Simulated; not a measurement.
# GaP: a listed cell, distorted in several ways

Aim: see how energy, forces, stress and gap of GaP answer to random distortions, swapped elements. Nothing is relaxed unless a step says so.

Program: an electronic-structure code. Level of theory: DFT PBE, scalar-relativistic, plane waves, PAW. These are calculated values, not measurements.

## 1. Starting point

The structure is hexagonal, space group P6_3mc (No. 186). Conventional cell: a = 3.842 Å, b = 3.842 Å, c = 6.333 Å, α = 90.00°, β = 90.00°, γ = 120.00°. Ga (site symmetry 3m) has 4 P at 2.36 to 2.37 Å as nearest neighbours. P (site symmetry 3m) has 4 Ga at 2.36 to 2.37 Å as nearest neighbours.

As a file:

```cif
data_structure
_symmetry_space_group_name_H-M 'P 1'
_symmetry_Int_Tables_number 1
_cell_length_a 3.8417
_cell_length_b 3.8417
_cell_length_c 6.3329
_cell_angle_alpha 90.000
_cell_angle_beta 90.000
_cell_angle_gamma 120.000
_cell_volume 80.94
loop_
_atom_site_label
_atom_site_type_symbol
_atom_site_fract_x
_atom_site_fract_y
_atom_site_fract_z
_atom_site_occupancy
Ga1 Ga 0.66667 0.33333 0.50005 1
Ga2 Ga 0.33333 0.66667 0.00005 1
P1 P 0.66667 0.33333 0.87395 1
P2 P 0.33333 0.66667 0.37395 1
```

The structure comes from the Materials Project (structure only).

## 2. Substitution of an element, cell strained: Ga → B, first probe

The change: B takes all sites of Ga, and lengths are scaled by 0.900 as a first guess of the size; strain xx, yy, zz, yz, xz, xy = +3.2, +3.2, +3.2, +0.0, +0.0, +0.0 %.

Input file input.yaml:

```yaml
crystal:
  lattice:
    - [3.5690203915, 0.0, 0.0]
    - [-1.7845101958, 3.0908623257, 0.0]
    - [0.0, 0.0, 5.8833992623]
  atoms:
    - { symbol: B, position: [0.66666667, 0.33333333, 0.50005449] }
    - { symbol: B, position: [0.33333333, 0.66666667, 5.449e-05] }
    - { symbol: P, position: [0.66666667, 0.33333333, 0.87394551] }
    - { symbol: P, position: [0.33333333, 0.66666667, 0.37394551] }
basis:
  ecutwfc: 420
kpoints:
  mp_grid: { grid: [6, 6, 4] }
hamiltonian:
  xc: pbe
scf:
  occupations: { method: gaussian, width: 0.1 }
output:
  forces: true
  stress: true
  eigenvalues: true
```

The run is started by

```bash
dft run input.yaml --threads 1 --pin off --max-ram 1331MiB --backend cpu --events-out ev --progress --plain --runs-dir out
```

Output:

```text
[... 33 lines left out ...]
SCF 1 converged in 8 iterations: F = -1822.825354 eV  dr2 = 9.10e-9
SCF converged after 8 iterations
Free energy (F): -1822.825354 eV
Harris-Foulkes:  -1822.825354 eV  (|F-HF|=6.95e-9)
Internal energy: -1822.825354 eV  (E = F + TS)
E sigma→0 (E₀):  -1822.825354 eV
Fermi energy:    6.236061 eV
--- Per-component energies (eV) ---
  E_band       = -0.462997
  E_kinetic    = 215.919223
  E_local      = -185.135293  (includes V_loc(G=0)·N_el)
  E_nonlocal   = 87.745174
  E_hartree    = 44.223032
  E_xc         = -179.788060
  E_vxc        = -188.071792  (∫ρ·V_xc dr)
  E_paw        = -1294.662560  (= ΣΔE_a)
  E_vpaw       = -19.366361  (= ΣTr[D̂ρ^β])
  E_aug_tail   = 0.000002  (compensation charges beyond the density's cutoff)
  E_ewald      = -511.126872
  E_smearing   = -0.000000  (= −TS)
  E_closure    = 0.000000  (closes the sum)
  Σ components = -1822.825354   (vs F -1822.825354, Δ=0.00e0)
--- Forces (eV/Å), atoms counted from 1 ---
  atom   1  B      0.00000000    -0.00000000    -0.12970538
  atom   2  B     -0.00000000     0.00000000    -0.12970538
  atom   3  P      0.00000000    -0.00000000     0.12970804
  atom   4  P     -0.00000000     0.00000000     0.12970804
  max |Σ_I F_I| component: 5.33e-6 eV/Å
--- Stress (GPa, compression-positive) ---
      -27.640252      -0.000000      -0.000000
       -0.000000     -27.640252       0.000000
       -0.000000       0.000000     -27.070420
  P = ⅓ Tr σ = -27.4503 GPa (-274.503 kbar)
--- Band table (eV; the first three rows and the last of 21) ---
  k-point 0: bands = ["-7.5524", "-5.3574", "-1.6796", "3.9220", "3.9220", "5.1962", "5.4690", "5.4690", "7.1049", "8.1340", "8.1340", "8.1711"]
  k-point 1: bands = ["-7.3455", "-5.8987", "-0.7403", "3.6120", "4.0864", "4.0864", "5.1383", "5.1383", "7.2829", "8.4410", "8.5031", "8.5031"]
  k-point 2: bands = ["-6.7504", "-6.7504", "1.2679", "1.2679", "4.5422", "4.5422", "4.5422", "4.5422", "7.7834", "7.7834", "9.2782", "9.2782"]
  k-point 20: bands = ["-4.4980", "-4.4980", "-1.5646", "-1.5646", "1.0339", "1.0339", "3.3964", "3.3964", "8.0245", "8.0245", "10.4807", "10.4807"]
```

Wall time 1.2 s (1 thread of an x86-64 CPU, shared host); peak memory 0.33 GiB.

## 3. Substitution of an element, cell strained: Ga → B

Changes to input.yaml since step 2:

```diff
@@ -13,3 +13,3 @@
 kpoints:
-  mp_grid: { grid: [6, 6, 4] }
+  mp_grid: { grid: [9, 9, 6] }
 hamiltonian:
@@ -17,3 +17,3 @@
 scf:
-  occupations: { method: gaussian, width: 0.1 }
+  occupations: { method: gaussian, width: 0.02 }
 output:
@@ -22 +22,2 @@
   eigenvalues: true
+  populations: true
```

The run is started by

```bash
dft run input.yaml --threads 1 --pin off --max-ram 1331MiB --backend cpu --events-out ev --progress --plain --runs-dir out
```

Output:

```text
Warning: RAYON_NUM_THREADS=1 ignored (pool sized by the plan → 1); use --threads N
Engine: dft, x86_64-unknown-linux-gnu
Pseudopotentials: kind: paw
Pseudopotential: B, paw, valence charge 3, recommended cutoff 420 eV (normal), B.paw
Pseudopotential: P, paw, valence charge 5, recommended cutoff 420 eV (normal), P.paw
Functional definition: PBE
  parameter kappa = 0.804
  parameter beta = 0.06672455060314922
  exchange = pbe_x(kappa = kappa, mu = beta*pi^2/3)
  correlation = pbe_c(beta = beta)
Crystal: 4 atoms, lattice volume = 64.902 Å³
Basis set: ecut = 420 eV, 1285 PW (Γ), exchange–correlation on 48×48×80 points (8 copies of the dense FFT grid, shifted against one another)
Bands: 12, of which v1, the nominal top of the filled ones, is band 8 counted from 1 (7 counted from 0)
Symmetry: 12 space group operations
Space group: P63mc (ITA 186), of the structure as read, at distance tolerance 4.0e-5 Å
k-points: 48 of 486 (time reversal used)
Non-local potential: B, projectors of the file, l = 0: 2, l = 1: 2, l = 2: 1
Non-local potential: P, projectors of the file, l = 0: 2, l = 1: 2, l = 2: 2
PAW form: soft (Blöchl's): semilocal exchange-correlation on the pseudo side does not see the compensation charge
PAW one-centre angular grid: B, 110 points (default); XC on 64 Gauss nodes
PAW one-centre angular grid: P, 110 points (default); XC on 64 Gauss nodes
Initial density: superposition of atomic densities (neutral atoms: chi_scale 0, normalization atom), corrected by the library's trained network
Initial wavefunctions: pseudopotential atomic-orbital guess
Functional: x = pbe(κ = 0.804, μ = 0.2195149727645171), c = pbe(β = 0.06672455060314922)
SCF iter   1: F=—  HF=-1822.840926 eV  |F-HF|=—  |Δ(HF+E_count)|=         —  Δρ=1.46e-3  dr2=1.45e-3  ethr=1.77e-3  ⟨swp⟩=6.1  Hψ=4104  notcnv=0
preconditioner: auto → none  [insulator: Δε(μ)=1.558 eV  Ē_g=8.953 eV  σ=0.020 eV  W_gap=1.00  n_scr=10 (ndim 8)  ℏωp=18.4 eV  f_vac=0.000  D(μ)=0.00/eV (n_scr^D=0)  ε∞_Penn≈5.2]
SCF iter   2: F=—  HF=-1822.839343 eV  |F-HF|=—  |Δ(HF+E_count)|=   1.58e-3  Δρ=6.62e-4  dr2=2.51e-4  ethr=9.07e-6  ⟨swp⟩=2.3  Hψ=1497  notcnv=0
SCF iter   3: F=—  HF=-1822.839481 eV  |F-HF|=—  |Δ(HF+E_count)|=   1.38e-4  Δρ=4.75e-4  dr2=2.38e-4  ethr=1.57e-6  ⟨swp⟩=2.0  Hψ=960  notcnv=0
SCF iter   4: F=—  HF=-1822.839416 eV  |F-HF|=—  |Δ(HF+E_count)|=   6.45e-5  Δρ=1.52e-4  dr2=1.57e-5  ethr=1.49e-6  ⟨swp⟩=2.8  Hψ=934  notcnv=0
SCF iter   5: F=—  HF=-1822.839430 eV  |F-HF|=—  |Δ(HF+E_count)|=   1.33e-5  Δρ=8.46e-5  dr2=7.45e-6  ethr=9.84e-8  ⟨swp⟩=2.0  Hψ=959  notcnv=0
SCF iter   6: F=—  HF=-1822.839428 eV  |F-HF|=—  |Δ(HF+E_count)|=   1.67e-6  Δρ=3.78e-5  dr2=1.49e-6  ethr=4.66e-8  ⟨swp⟩=2.1  Hψ=824  notcnv=0
SCF iter   7: F=—  HF=-1822.839428 eV  |F-HF|=—  |Δ(HF+E_count)|=   3.56e-7  Δρ=1.27e-5  dr2=1.68e-7  ethr=9.30e-9  ⟨swp⟩=2.3  Hψ=941  notcnv=0
SCF iter   8: F=-1822.839428 eV  HF=-1822.839428 eV  |F-HF|=8.73e-9  |Δ(HF+E_count)|=   4.39e-8  Δρ=3.28e-6  dr2=1.15e-8  ethr=6.25e-10  ⟨swp⟩=5.9  Hψ=2872  notcnv=0
SCF 1 converged in 8 iterations: F = -1822.839428 eV  dr2 = 1.15e-8
SCF converged after 8 iterations
Free energy (F): -1822.839428 eV
Harris-Foulkes:  -1822.839428 eV  (|F-HF|=8.73e-9)
Internal energy: -1822.839428 eV  (E = F + TS)
E sigma→0 (E₀):  -1822.839428 eV
Fermi energy:    6.247698 eV
--- Per-component energies (eV) ---
  E_band       = -0.512600
  E_kinetic    = 215.828866
  E_local      = -185.068065  (includes V_loc(G=0)·N_el)
  E_nonlocal   = 87.778199
  E_hartree    = 44.184354
  E_xc         = -179.773207
  E_vxc        = -188.053449  (∫ρ·V_xc dr)
  E_paw        = -1294.662705  (= ΣΔE_a)
  E_vpaw       = -19.366860  (= ΣTr[D̂ρ^β])
  E_aug_tail   = 0.000002  (compensation charges beyond the density's cutoff)
  E_ewald      = -511.126872
  E_smearing   = -0.000000  (= −TS)
  E_closure    = 0.000000  (closes the sum)
  Σ components = -1822.839428   (vs F -1822.839428, Δ=0.00e0)
--- Forces (eV/Å), atoms counted from 1 ---
  atom   1  B      0.00000000    -0.00000000    -0.12642033
  atom   2  B     -0.00000000     0.00000000    -0.12642033
  atom   3  P      0.00000000    -0.00000000     0.12642494
  atom   4  P     -0.00000000     0.00000000     0.12642494
  max |Σ_I F_I| component: 9.22e-6 eV/Å
--- Stress (GPa, compression-positive) ---
      -27.702617      -0.000000      -0.000000
       -0.000000     -27.702617       0.000000
       -0.000000       0.000000     -26.985714
  P = ⅓ Tr σ = -27.4636 GPa (-274.636 kbar)
--- Band table (eV; the first three rows and the last of 48) ---
  k-point 0: bands = ["-7.5546", "-5.3595", "-1.6823", "3.9197", "3.9197", "5.1933", "5.4666", "5.4666", "7.1038", "8.1320", "8.1320", "8.1679"]
  k-point 1: bands = ["-7.4622", "-5.6324", "-1.2318", "3.9934", "3.9934", "4.3468", "5.3057", "5.3057", "7.1834", "8.3082", "8.3082", "8.6008"]
  k-point 2: bands = ["-7.1894", "-6.1944", "-0.1438", "2.8243", "4.2079", "4.2079", "4.9394", "4.9394", "7.4168", "8.2256", "8.7367", "8.7367"]
  k-point 47: bands = ["-4.5006", "-4.5006", "-1.5664", "-1.5664", "1.0319", "1.0319", "3.3941", "3.3941", "8.0221", "8.0221", "10.4784", "10.4784"]
--- Löwdin populations: 4 sites ---
  site symbol       q [e]
     0      B      3.4460
     1      B      3.4460
     2      P      4.5046
     3      P      4.5046
  spilling = 0.006170 (of n_electrons = 16.000000)
```

Wall time 2.9 s (1 thread of an x86-64 CPU, shared host); peak memory 0.35 GiB.

By site:

| atom | Löwdin electrons |
| --- | --- |
| B1 | 3.45 |
| B2 | 3.45 |
| P3 | 4.50 |
| P4 | 4.50 |

## 4. A random distortion, cell strained

What differs from the listed cell: strain xx, yy, zz, yz, xz, xy = -4.2, -2.8, -2.6, -0.1, +0.1, -0.2 %; atoms moved by 0.10 Å root mean square, at most 0.15 Å.

Input file input.yaml:

```yaml
crystal:
  lattice:
    - [3.6797135992, -0.0077602721, 0.0052631549]
    - [-1.8465773924, 3.2375832009, -0.004993766]
    - [0.0086761178, -0.0044963822, 6.1665032579]
  atoms:
    - { symbol: Ga, position: [0.6669482032, 0.3517581927, 0.5065222675] }
    - { symbol: Ga, position: [0.3316363212, 0.6651728434, 0.0163234138] }
    - { symbol: P, position: [0.6636262422, 0.3146018872, 0.8527989093] }
    - { symbol: P, position: [0.3377892334, 0.6684670766, 0.3723538304] }
basis:
  ecutwfc: 420
kpoints:
  mp_grid: { grid: [9, 9, 4] }
hamiltonian:
  xc: pbe
scf:
  occupations: { method: gaussian, width: 0.02 }
output:
  forces: true
  stress: true
  eigenvalues: true
```

The run is started by

```bash
dft run input.yaml --threads 1 --pin off --max-ram 1331MiB --backend cpu --events-out ev --progress --plain --runs-dir out
```

Output:

```text
Warning: RAYON_NUM_THREADS=1 ignored (pool sized by the plan → 1); use --threads N
[... 2 set-up lines as earlier in the session ...]
Pseudopotential: Ga, paw, valence charge 13, recommended cutoff 420 eV (normal), Ga.paw
[... 6 set-up lines as earlier in the session ...]
Crystal: 4 atoms, lattice volume = 73.375 Å³
Basis set: ecut = 420 eV, 1421 PW (Γ), exchange–correlation on 50×50×90 points (8 copies of the dense FFT grid, shifted against one another)
Bands: 22, of which v1, the nominal top of the filled ones, is band 18 counted from 1 (17 counted from 0)
Symmetry: 1 space group operations
Space group: P1 (ITA 1), of the structure as read, at distance tolerance 4.2e-5 Å
k-points: 163 of 324 (time reversal used)
Non-local potential: Ga, projectors of the file, l = 0: 2, l = 1: 2, l = 2: 3, l = 3: 1
[... 2 set-up lines as earlier in the session ...]
PAW one-centre angular grid: Ga, 590 points (default); XC on 64 Gauss nodes
[... 4 set-up lines as earlier in the session ...]
SCF iter   1: F=—  HF=-9078.352278 eV  |F-HF|=—  |Δ(HF+E_count)|=         —  Δρ=1.40e-3  dr2=1.58e-3  ethr=1.77e-3  ⟨swp⟩=6.9  Hψ=18612  notcnv=0
preconditioner: auto → Resta (q_TF=auto, 2.423 Å⁻¹)  ε∞=4.3  [insulator: Δε(μ)=1.006 eV  Ē_g=14.238 eV  σ=0.020 eV  W_gap=1.00  n_scr=22 (ndim 8)  ℏωp=26.0 eV  f_vac=0.007  D(μ)=0.00/eV (n_scr^D=0)  ε∞_Penn≈4.3]
SCF iter   2: F=—  HF=-9078.352085 eV  |F-HF|=—  |Δ(HF+E_count)|=   1.93e-4  Δρ=7.60e-4  dr2=3.52e-4  ethr=4.38e-6  ⟨swp⟩=2.9  Hψ=8807  notcnv=0
SCF iter   3: F=—  HF=-9078.352191 eV  |F-HF|=—  |Δ(HF+E_count)|=   1.07e-4  Δρ=2.53e-4  dr2=3.38e-5  ethr=9.78e-7  ⟨swp⟩=2.0  Hψ=6566  notcnv=0
SCF iter   4: F=—  HF=-9078.352176 eV  |F-HF|=—  |Δ(HF+E_count)|=   1.57e-5  Δρ=9.66e-5  dr2=7.59e-6  ethr=9.38e-8  ⟨swp⟩=2.0  Hψ=6518  notcnv=0
SCF iter   5: F=—  HF=-9078.352184 eV  |F-HF|=—  |Δ(HF+E_count)|=   7.91e-6  Δρ=2.99e-5  dr2=8.10e-7  ethr=2.11e-8  ⟨swp⟩=2.0  Hψ=4857  notcnv=0
SCF iter   6: F=-9078.352185 eV  HF=-9078.352185 eV  |F-HF|=4.16e-8  |Δ(HF+E_count)|=   1.25e-6  Δρ=9.19e-6  dr2=6.02e-8  ethr=2.78e-10  ⟨swp⟩=5.1  Hψ=18629  notcnv=0
SCF 1 converged in 6 iterations: F = -9078.352185 eV  dr2 = 6.02e-8
SCF converged after 6 iterations
Free energy (F): -9078.352185 eV
Harris-Foulkes:  -9078.352185 eV  (|F-HF|=4.16e-8)
Internal energy: -9078.352185 eV  (E = F + TS)
E sigma→0 (E₀):  -9078.352185 eV
Fermi energy:    9.366726 eV
--- Per-component energies (eV) ---
  E_band       = -80.215985
  E_kinetic    = 379.419385
  E_local      = -4271.882260  (includes V_loc(G=0)·N_el)
  E_nonlocal   = 917.641058
  E_hartree    = 1985.763732
  E_xc         = -264.974098
  E_vxc        = -242.528938  (∫ρ·V_xc dr)
  E_paw        = -5114.907237  (= ΣΔE_a)
  E_vpaw       = -834.388133  (= ΣTr[D̂ρ^β])
  E_aug_tail   = -0.000228  (compensation charges beyond the density's cutoff)
  E_ewald      = -2709.412539
  E_smearing   = -0.000000  (= −TS)
  E_closure    = -0.000000  (closes the sum)
  Σ components = -9078.352185   (vs F -9078.352185, Δ=0.00e0)
--- Forces (eV/Å), atoms counted from 1 ---
  atom   1  Ga     0.50510276    -0.63034107    -1.73171177
  atom   2  Ga     0.20713884    -0.39841739    -2.20501467
  atom   3  P     -0.17471487     0.31638889     3.21432890
  atom   4  P     -0.53752152     0.71235933     0.72238146
  max |Σ_I F_I| component: 1.61e-5 eV/Å
--- Stress (GPa, compression-positive) ---
       11.404960      -0.293507       1.328232
       -0.293507       8.608616      -2.114160
        1.328232      -2.114160      21.769602
  P = ⅓ Tr σ = 13.9277 GPa (139.277 kbar)
--- Band table (eV; the first three rows and the last of 163) ---
  k-point 0: bands = ["-6.6579", "-6.5165", "-6.4884", "-6.3995", "-6.3941", "-6.3723", "-6.2416", "-6.2289", "-6.1577", "-6.1567", "-4.8875", "-2.3453", "0.6287", "7.0790", "7.2132", "7.7244", "8.7693", "8.8558", "10.4385", "11.0568", "11.9421", "12.2532"]
  k-point 1: bands = ["-6.6568", "-6.5158", "-6.4883", "-6.4003", "-6.3942", "-6.3717", "-6.2412", "-6.2289", "-6.1578", "-6.1569", "-4.6813", "-3.0014", "1.6949", "6.1809", "7.2269", "7.3775", "8.4536", "8.5992", "10.6122", "12.0090", "12.1910", "12.4795"]
  k-point 2: bands = ["-6.6555", "-6.5150", "-6.4882", "-6.4011", "-6.3944", "-6.3712", "-6.2409", "-6.2289", "-6.1579", "-6.1571", "-4.2564", "-3.7418", "3.7521", "3.8593", "7.4321", "7.7431", "7.9555", "8.2908", "10.9536", "11.5745", "12.5870", "13.0434"]
  k-point 162: bands = ["-6.6519", "-6.6005", "-6.4642", "-6.4201", "-6.3781", "-6.3159", "-6.2726", "-6.2140", "-6.1780", "-6.1394", "-2.8776", "-1.6539", "1.3692", "2.8640", "4.2720", "5.1759", "6.3308", "6.6174", "10.4060", "11.3492", "12.2674", "12.7679"]
```

Run time: 13 s. Hardware: 1 thread of an x86-64 CPU, shared host; peak memory 0.49 GiB.

## 5. Results

```
step                                               case  energy (meV/atom)  pressure (GPa)  largest force (eV/Å)  gap on the mesh (eV)
   3  substitution of an element, cell strained: Ga → B                n/a           -27.5                  0.13                  1.56
   4                 a random distortion, cell strained               +0.0            13.9                  3.23                  1.02
```

Energies are counted from step 4, with the smearing taken to zero. Other atoms or functionals have another zero of energy (n/a). 

These are semilocal Kohn-Sham gaps, which aren't the measured quantity. Such gaps usually fall short of the measured ones.
